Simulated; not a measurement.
# CH5BS2: single points with varied inputs

Aim: run CH5BS2 under a spread of inputs, and see what each costs and gives.

Program: an electronic-structure code, Gaussian basis. Level of theory: the settings change from run to run. These are calculated values, not measurements.

### Step 1. The molecule

The structure was relaxed beforehand with PBE0-D4 in a triple-zeta def2 set.

SMILES `BSCS`, 9 atoms, charge 0, spin multiplicity 1.

Atoms are counted from 1 here; the program's logs count them from 0.

Bond lengths: B1–S2 1.751 Å, B1–H5 1.194 Å, B1–H6 1.192 Å, S2–C3 1.816 Å, C3–S4 1.799 Å, C3–H7 1.088 Å, C3–H8 1.090 Å, S4–H9 1.343 Å. Angles: S2–B1–H5 120.9°, S2–B1–H6 116.2°, H5–B1–H6 122.9°, B1–S2–C3 104.3°, S2–C3–S4 114.4°, S2–C3–H7 108.7°, S2–C3–H8 107.7°, S4–C3–H7 111.5°, S4–C3–H8 105.4°, H7–C3–H8 108.8°, C3–S4–H9 96.4°.

### Step 2. r2SCAN/def2-mTZVP

This run has coordinates scaled by 1.25, a grid of angular degree 11, rVV10 dispersion.

in.yaml reads:

```yaml
crystal:
  periodic: [false, false, false]
  atoms:
    - {symbol: B, position_ang: [-1.521277, 1.473259, 0.655850]}
    - {symbol: S, position_ang: [0.379547, 0.678345, 1.395043]}
    - {symbol: C, position_ang: [0.732259, -1.183898, 0.145749]}
    - {symbol: S, position_ang: [2.418004, -1.005498, -1.331979]}
    - {symbol: H, position_ang: [-2.268113, 0.782678, -0.436428]}
    - {symbol: H, position_ang: [-2.004886, 2.725582, 1.301774]}
    - {symbol: H, position_ang: [-0.433752, -1.527213, -0.465370]}
    - {symbol: H, position_ang: [1.097639, -2.188306, 0.991676]}
    - {symbol: H, position_ang: [1.711328, 0.187173, -2.277818]}
basis:
  gaussian: {orbitals: def2-mTZVP, final_grid: {core_spheres: 5, valence_spheres: 4, degree: 11}}
hamiltonian: {xc: {name: r2SCAN}, dispersion: rvv10}
output: {forces: true}
```

The run is started by

```
$ dft run in.yaml --threads 2 --pin off --events-out ev --progress --plain --max-ram 4352MiB
```

Output:

```text
Functional definition: r2SCAN+rVV10
  name "r2SCAN+rVV10"
  cite "Furness, Kaplan, Ning, Perdew & Sun, J. Phys. Chem. Lett. 11, 8208 (2020) doi:10.1021/acs.jpclett.0c02405"
  cite "Furness, Kaplan, Ning, Perdew & Sun, J. Phys. Chem. Lett. 11, 9248 (2020) doi:10.1021/acs.jpclett.0c03077"
  cite "Vydrov & Van Voorhis, J. Chem. Phys. 133, 244103 (2010) doi:10.1063/1.3521275"
  cite "Sabatini, Gorni & de Gironcoli, Phys. Rev. B 87, 041108(R) (2013) doi:10.1103/PhysRevB.87.041108"
  cite "Ning et al., Phys. Rev. B 106, 075422 (2022) doi:10.1103/PhysRevB.106.075422"
  parent "r2scan"
  parameter k0 = 0.174
  parameter k1 = 0.065
  parameter a1 = 4.9479
  exchange = r2scan_x(k0 = k0, k1 = k1, a1 = a1)
  correlation = r2scan_c + rvv10(11.95, 0.0093)
1030 factors; their error is unknown
mean field evaluation 1: about -23452.6714 eV, gradient 2.7e1 eV
mean field evaluation 2: about -23444.1208 eV, gradient 5.4e1 eV
mean field evaluation 4: about -23454.6504 eV, gradient 3.2e0 eV
mean field evaluation 8: about -23454.6603 eV, gradient 6.3e-1 eV
mean field evaluation 16: about -23454.6189 eV, gradient 1.5e-3 eV
mean field -23454.61892787 eV, -861.9413474874 hartree, gradient 2.1e-5 eV, S^2 0.000000; 0 other end points of the search recorded, 0 dependent functions left out
the calculation of the forces begins
reference -23454.61893526 eV, -861.9413477592 hartree; 24, 24 occupied and 73, 73 virtual orbitals, 1030 factors
Total energy: -23454.61893526 eV, -861.9413477592 hartree
Atom 0 at    -1.521277     1.473259     0.655850 Å, force     0.329479    -0.183863     0.048209 eV/Å
Atom 1 at     0.379547     0.678345     1.395043 Å, force    -2.749383    -1.020769    -2.928309 eV/Å
Atom 2 at     0.732259    -1.183898     0.145749 Å, force    -0.960324    -1.679465     0.184117 eV/Å
Atom 3 at     2.418004    -1.005498    -1.331979 Å, force    -4.016657     2.371932     0.182922 eV/Å
Atom 4 at    -2.268113     0.782678    -0.436428 Å, force     1.897858     1.626721     2.669492 eV/Å
Atom 5 at    -2.004886     2.725582     1.301774 Å, force     1.283660    -3.097490    -1.508674 eV/Å
Atom 6 at    -0.433752    -1.527213    -0.465370 Å, force     3.780848     1.268652     1.862008 eV/Å
Atom 7 at     1.097639    -2.188306     0.991676 Å, force    -1.023602     3.375556    -2.697174 eV/Å
Atom 8 at     1.711328     0.187173    -2.277818 Å, force     1.458120    -2.661274     2.187408 eV/Å
Dipole moment:    -0.335526    -0.100017    -0.130498 e Å
```

Wall time 3.5 s (2 threads of Arm Neoverse V2, shared host).

Largest force 4.668 eV/Å, dipole 1.79 D.

### Step 3. wB97M-V/STO-3G

Set apart from the defaults: charge -1, multiplicity 2, high accuracy, the search for lower states set to off.

in.yaml reads:

```yaml
crystal:
  periodic: [false, false, false]
  atoms:
    - {symbol: B, position_ang: [-1.217022, 1.178607, 0.524680]}
    - {symbol: S, position_ang: [0.303638, 0.542676, 1.116034]}
    - {symbol: C, position_ang: [0.585807, -0.947118, 0.116599]}
    - {symbol: S, position_ang: [1.934403, -0.804398, -1.065583]}
    - {symbol: H, position_ang: [-1.814490, 0.626142, -0.349142]}
    - {symbol: H, position_ang: [-1.603909, 2.180466, 1.041419]}
    - {symbol: H, position_ang: [-0.347002, -1.221770, -0.372296]}
    - {symbol: H, position_ang: [0.878111, -1.750644, 0.793341]}
    - {symbol: H, position_ang: [1.369062, 0.149738, -1.822254]}
basis:
  gaussian: {orbitals: STO-3G}
total_charge: -1
magnetization: {spin_polarized: true, initial_magnetization: 1}
hamiltonian: {xc: {name: wB97M-V}}
accuracy: high
scf: {lower_state_search: off}
```

Launched as before.

Output:

```text
Functional definition: wB97M-V
  name "wB97M-V"
  cite "Mardirossian & Head-Gordon, J. Chem. Phys. 144, 214110 (2016) doi:10.1063/1.4952647"
  cite "Becke, J. Chem. Phys. 107, 8554 (1997) doi:10.1063/1.475007"
  cite "Vydrov & Van Voorhis, J. Chem. Phys. 133, 244103 (2010) doi:10.1063/1.3521275"
  # Of w^i u^j: cxij and so on, Table III.
  parameter omega = 0.3/bohr
  parameter cx = 0.15
  parameter cx01 = 1.007
  parameter cx10 = 0.259
  parameter css00 = 0.443
  parameter css04 = -1.437
  parameter css10 = -4.535
  parameter css20 = -3.390
  parameter css43 = 4.278
  parameter cos00 = 1.000
  parameter cos10 = 1.358
  parameter cos20 = 2.924
  parameter cos21 = -8.812
  parameter cos60 = -1.390
  parameter cos61 = 9.142
  parameter b = 6.0
  parameter c = 0.01
  gx(w, u) = 1 - cx + cx01*u + cx10*w
  gss(w, u) = css00 + css04*u^4 + css10*w + css20*w^2 + css43*w^4*u^3
  gos(w, u) = cos00 + cos10*w + (cos20 + cos21*u)*w^2 + (cos60 + cos61*u)*w^6
  exchange = spin_sum(e_x_unif_sr(omega)*gx(b97_w, b97_u_x)) + cx*exact_x_sr(omega) + exact_x_lr(omega)
  correlation = spin_sum(e_c_pw_mod_same_spin*gss(b97_w, b97_u_same))
      + integral(e_c_pw_mod_opposite_spin*gos(b97_w_opposite, b97_u_opposite)) + vv10(b, c)
these checks for a lower state are left out or cut short: stability, starts, cluster_reference, orbital_swaps, neighbouring_geometries, increment
662 factors; integrals over basis functions are off by at most 1.6e-8 eV
236 factors; integrals over basis functions are off by at most 1.1e-9 eV
mean field evaluation 1: about -23197.8004 eV, gradient 2.0e1 eV
mean field evaluation 2: about -23199.6893 eV, gradient 1.4e1 eV
mean field evaluation 4: about -23200.8315 eV, gradient 3.7e-1 eV
mean field evaluation 8: about -23200.7881 eV, gradient 7.3e-3 eV
mean field evaluation 16: about -23200.7881 eV, gradient 3.2e-5 eV
mean field -23200.78810095 eV, -852.6132366511 hartree, gradient 4.0e-8 eV, S^2 0.752898; 0 other end points of the search recorded, 0 dependent functions left out
reference -23200.78810388 eV, -852.6132367588 hartree; 25, 24 occupied and 8, 9 virtual orbitals, 662 factors
Total energy: -23200.78810388 eV, -852.6132367588 hartree
Checks for a lower state left out: stability, starts, cluster_reference, orbital_swaps, neighbouring_geometries, increment
```

It took 19 s on 2 threads of Arm Neoverse V2, shared host.

⟨S²⟩ 0.753.

### Step 4. B97/aug-cc-pVTZ

Options: relativity set to none.

Changes to in.yaml since step 3:

```diff
@@ -13,7 +13,4 @@
 basis:
-  gaussian: {orbitals: STO-3G}
-total_charge: -1
-magnetization: {spin_polarized: true, initial_magnetization: 1}
-hamiltonian: {xc: {name: wB97M-V}}
-accuracy: high
-scf: {lower_state_search: off}
+  gaussian: {orbitals: aug-cc-pVTZ}
+hamiltonian: {xc: {name: B97}, pseudopotentials: {relativity: none}}
+output: {forces: true}
```

Launched as before.

Output:

```text
Functional definition: B97
  name "B97"
  cite "Becke, J. Chem. Phys. 107, 8554 (1997) doi:10.1063/1.475007"
  parameter cx = 0.1943
  parameter cx0 = 0.8094
  parameter cx1 = 0.5073
  parameter cx2 = 0.7481
  parameter css0 = 0.1737
  parameter css1 = 2.3487
  parameter css2 = -2.4868
  parameter cos0 = 0.9454
  parameter cos1 = 0.7471
  parameter cos2 = -4.5961
  exchange = spin_sum(e_x_unif_s*poly(b97_u_x, cx0, cx1, cx2)) + cx*exact_x
  correlation = spin_sum(e_c_pw_same_spin*poly(b97_u_same, css0, css1, css2))
      + integral(e_c_pw_opposite_spin*poly(b97_u_opposite, cos0, cos1, cos2))
1444 factors; their error is unknown
mean field evaluation 1: about -23458.6839 eV, gradient 4.5e1 eV
mean field evaluation 2: about -23454.8879 eV, gradient 5.7e1 eV
mean field evaluation 4: about -23463.9689 eV, gradient 2.9e0 eV
mean field evaluation 8: about -23463.9921 eV, gradient 5.1e-2 eV
mean field evaluation 16: about -23464.0317 eV, gradient 4.7e-5 eV
mean field -23464.03168707 eV, -862.2872600078 hartree, gradient 2.2e-5 eV, S^2 0.000000; 0 other end points of the search recorded, 0 dependent functions left out
the calculation of the forces begins
reference -23464.03172847 eV, -862.2872615293 hartree; 24, 24 occupied and 283, 283 virtual orbitals, 1444 factors
Total energy: -23464.03172847 eV, -862.2872615293 hartree
Atom 0 at    -1.217022     1.178607     0.524680 Å, force    -0.372191     0.191540    -0.110559 eV/Å
Atom 1 at     0.303638     0.542676     1.116034 Å, force     0.195666     0.252614     0.400000 eV/Å
Atom 2 at     0.585807    -0.947118     0.116599 Å, force    -0.237154    -0.430112     0.085869 eV/Å
Atom 3 at     1.934403    -0.804398    -1.065583 Å, force     0.410728    -0.064955    -0.291066 eV/Å
Atom 4 at    -1.814490     0.626142    -0.349142 Å, force     0.016101     0.035433     0.042195 eV/Å
Atom 5 at    -1.603909     2.180466     1.041419 Å, force     0.006447    -0.043652    -0.030657 eV/Å
Atom 6 at    -0.347002    -1.221770    -0.372296 Å, force     0.006371    -0.014649    -0.004707 eV/Å
Atom 7 at     0.878111    -1.750644     0.793341 Å, force    -0.004324    -0.009423     0.000654 eV/Å
Atom 8 at     1.369062     0.149738    -1.822254 Å, force    -0.021644     0.083204    -0.091729 eV/Å
Dipole moment:    -0.141159    -0.164246    -0.073831 e Å
```

Run time: 18 s. Hardware: 2 threads of Arm Neoverse V2, shared host; peak memory 1.1 GiB.

Largest force 0.512 eV/Å, dipole 1.10 D.

### Step 5. BLYP/cc-pVDZ

Set apart from the defaults: D3(BJ) dispersion.

Changes to in.yaml since step 4:

```diff
@@ -13,4 +13,4 @@
 basis:
-  gaussian: {orbitals: aug-cc-pVTZ}
-hamiltonian: {xc: {name: B97}, pseudopotentials: {relativity: none}}
+  gaussian: {orbitals: cc-pVDZ}
+hamiltonian: {xc: {name: BLYP}, dispersion: d3bj}
 output: {forces: true}
```

Same command.

Output:

```text
Functional definition: BLYP
  name "BLYP"
  cite "Becke, Phys. Rev. A 38, 3098 (1988) doi:10.1103/PhysRevA.38.3098"
  cite "Lee, Yang & Parr, Phys. Rev. B 37, 785 (1988) doi:10.1103/PhysRevB.37.785"
  parameter beta = 0.0042
  parameter a = 0.04918
  parameter b = 0.132
  parameter c = 0.2533
  parameter d = 0.349
  exchange = b88_x(beta = beta)
  correlation = lyp_c(a = a, b = b, c = c, d = d)
1126 factors; their error is unknown
mean field evaluation 1: about -23458.2363 eV, gradient 4.6e1 eV
mean field evaluation 2: about -23449.7021 eV, gradient 7.0e1 eV
mean field evaluation 4: about -23464.2100 eV, gradient 4.7e0 eV
mean field evaluation 8: about -23464.2312 eV, gradient 1.2e-1 eV
mean field evaluation 16: about -23464.2312 eV, gradient 4.5e-5 eV
mean field -23464.23120729 eV, -862.2945922408 hartree, gradient 4.5e-5 eV, S^2 0.000000; 0 other end points of the search recorded, 0 dependent functions left out
the calculation of the forces begins
reference -23464.23154343 eV, -862.2946045938 hartree; 24, 24 occupied and 65, 65 virtual orbitals, 1126 factors
Total energy: -23464.71030169 eV, -862.3121986352 hartree
Atom 0 at    -1.217022     1.178607     0.524680 Å, force    -0.317868     0.131372    -0.127216 eV/Å
Atom 1 at     0.303638     0.542676     1.116034 Å, force     0.406783     0.551097     0.830655 eV/Å
Atom 2 at     0.585807    -0.947118     0.116599 Å, force    -0.170563    -0.293009    -0.031432 eV/Å
Atom 3 at     1.934403    -0.804398    -1.065583 Å, force     1.042727    -0.466259    -0.266539 eV/Å
Atom 4 at    -1.814490     0.626142    -0.349142 Å, force    -0.192892    -0.170209    -0.268599 eV/Å
Atom 5 at    -1.603909     2.180466     1.041419 Å, force    -0.122906     0.326816     0.161356 eV/Å
Atom 6 at    -0.347002    -1.221770    -0.372296 Å, force    -0.495792    -0.159510    -0.234928 eV/Å
Atom 7 at     0.878111    -1.750644     0.793341 Å, force     0.146464    -0.411734     0.327604 eV/Å
Atom 8 at     1.369062     0.149738    -1.822254 Å, force    -0.295952     0.491437    -0.390900 eV/Å
Dipole moment:    -0.080201    -0.170071    -0.076961 e Å
```

Run time: 1.2 s. Hardware: 2 threads of Arm Neoverse V2, shared host.

Largest force 1.173 eV/Å, dipole 0.98 D.

### Step 6. r2SCAN0/6-31G

This run has a grid of angular degree 11, D4 dispersion, high accuracy.

Changes to in.yaml since step 5:

```diff
@@ -13,4 +13,5 @@
 basis:
-  gaussian: {orbitals: cc-pVDZ}
-hamiltonian: {xc: {name: BLYP}, dispersion: d3bj}
+  gaussian: {orbitals: 6-31G, final_grid: {core_spheres: 5, valence_spheres: 4, degree: 11}}
+hamiltonian: {xc: {name: r2SCAN0}, dispersion: d4}
+accuracy: high
 output: {forces: true}
```

Same command.

Output:

```text
Functional definition: r2SCAN0
  name "r2SCAN0"
  cite "Bursch, Neugebauer, Ehlert & Grimme, J. Chem. Phys. 156, 134105 (2022) doi:10.1063/5.0086040"
  cite "Furness, Kaplan, Ning, Perdew & Sun, J. Phys. Chem. Lett. 11, 8208 (2020) doi:10.1021/acs.jpclett.0c02405"
  cite "Furness, Kaplan, Ning, Perdew & Sun, J. Phys. Chem. Lett. 11, 9248 (2020) doi:10.1021/acs.jpclett.0c03077"
  parent r2scan
  parameter a = 0.25
  parameter k0 = 0.174
  parameter k1 = 0.065
  parameter a1 = 4.9479
  exchange = (1 - a)*r2scan_x(k0 = k0, k1 = k1, a1 = a1) + a*exact_x
  correlation = r2scan_c
1368 factors; integrals over basis functions are off by at most 3.6e-9 eV
mean field evaluation 1: about -23458.2459 eV, gradient 1.8e1 eV
mean field evaluation 2: about -23458.4625 eV, gradient 1.6e1 eV
mean field evaluation 4: about -23459.1946 eV, gradient 5.0e-1 eV
mean field evaluation 8: about -23459.3662 eV, gradient 9.7e-2 eV
mean field evaluation 16: about -23459.3663 eV, gradient 2.7e-6 eV
mean field -23459.36628504 eV, -862.1158096458 hartree, gradient 2.5e-8 eV, S^2 0.000000; 0 other end points of the search recorded, 0 dependent functions left out
the calculation of the forces begins
reference -23459.36628528 eV, -862.1158096543 hartree; 24, 24 occupied and 30, 30 virtual orbitals, 1368 factors
Total energy: -23459.42445361 eV, -862.1179473011 hartree
Atom 0 at    -1.217022     1.178607     0.524680 Å, force    -1.008659     0.538448    -0.256668 eV/Å
Atom 1 at     0.303638     0.542676     1.116034 Å, force     0.588935     0.649888     1.056336 eV/Å
Atom 2 at     0.585807    -0.947118     0.116599 Å, force    -0.528409    -1.252390     0.265288 eV/Å
Atom 3 at     1.934403    -0.804398    -1.065583 Å, force     1.202246    -0.450834    -0.504789 eV/Å
Atom 4 at    -1.814490     0.626142    -0.349142 Å, force     0.045489     0.053608     0.065292 eV/Å
Atom 5 at    -1.603909     2.180466     1.041419 Å, force     0.000947    -0.159163    -0.130417 eV/Å
Atom 6 at    -0.347002    -1.221770    -0.372296 Å, force     0.017230     0.057113     0.135634 eV/Å
Atom 7 at     0.878111    -1.750644     0.793341 Å, force    -0.103690     0.045967    -0.162207 eV/Å
Atom 8 at     1.369062     0.149738    -1.822254 Å, force    -0.214089     0.517364    -0.468470 eV/Å
Dipole moment:    -0.316823    -0.123333    -0.138123 e Å
```

Wall time 1.9 s (2 threads of Arm Neoverse V2, shared host).

Largest force 1.385 eV/Å, dipole 1.76 D.

[end of part 1 of 2]
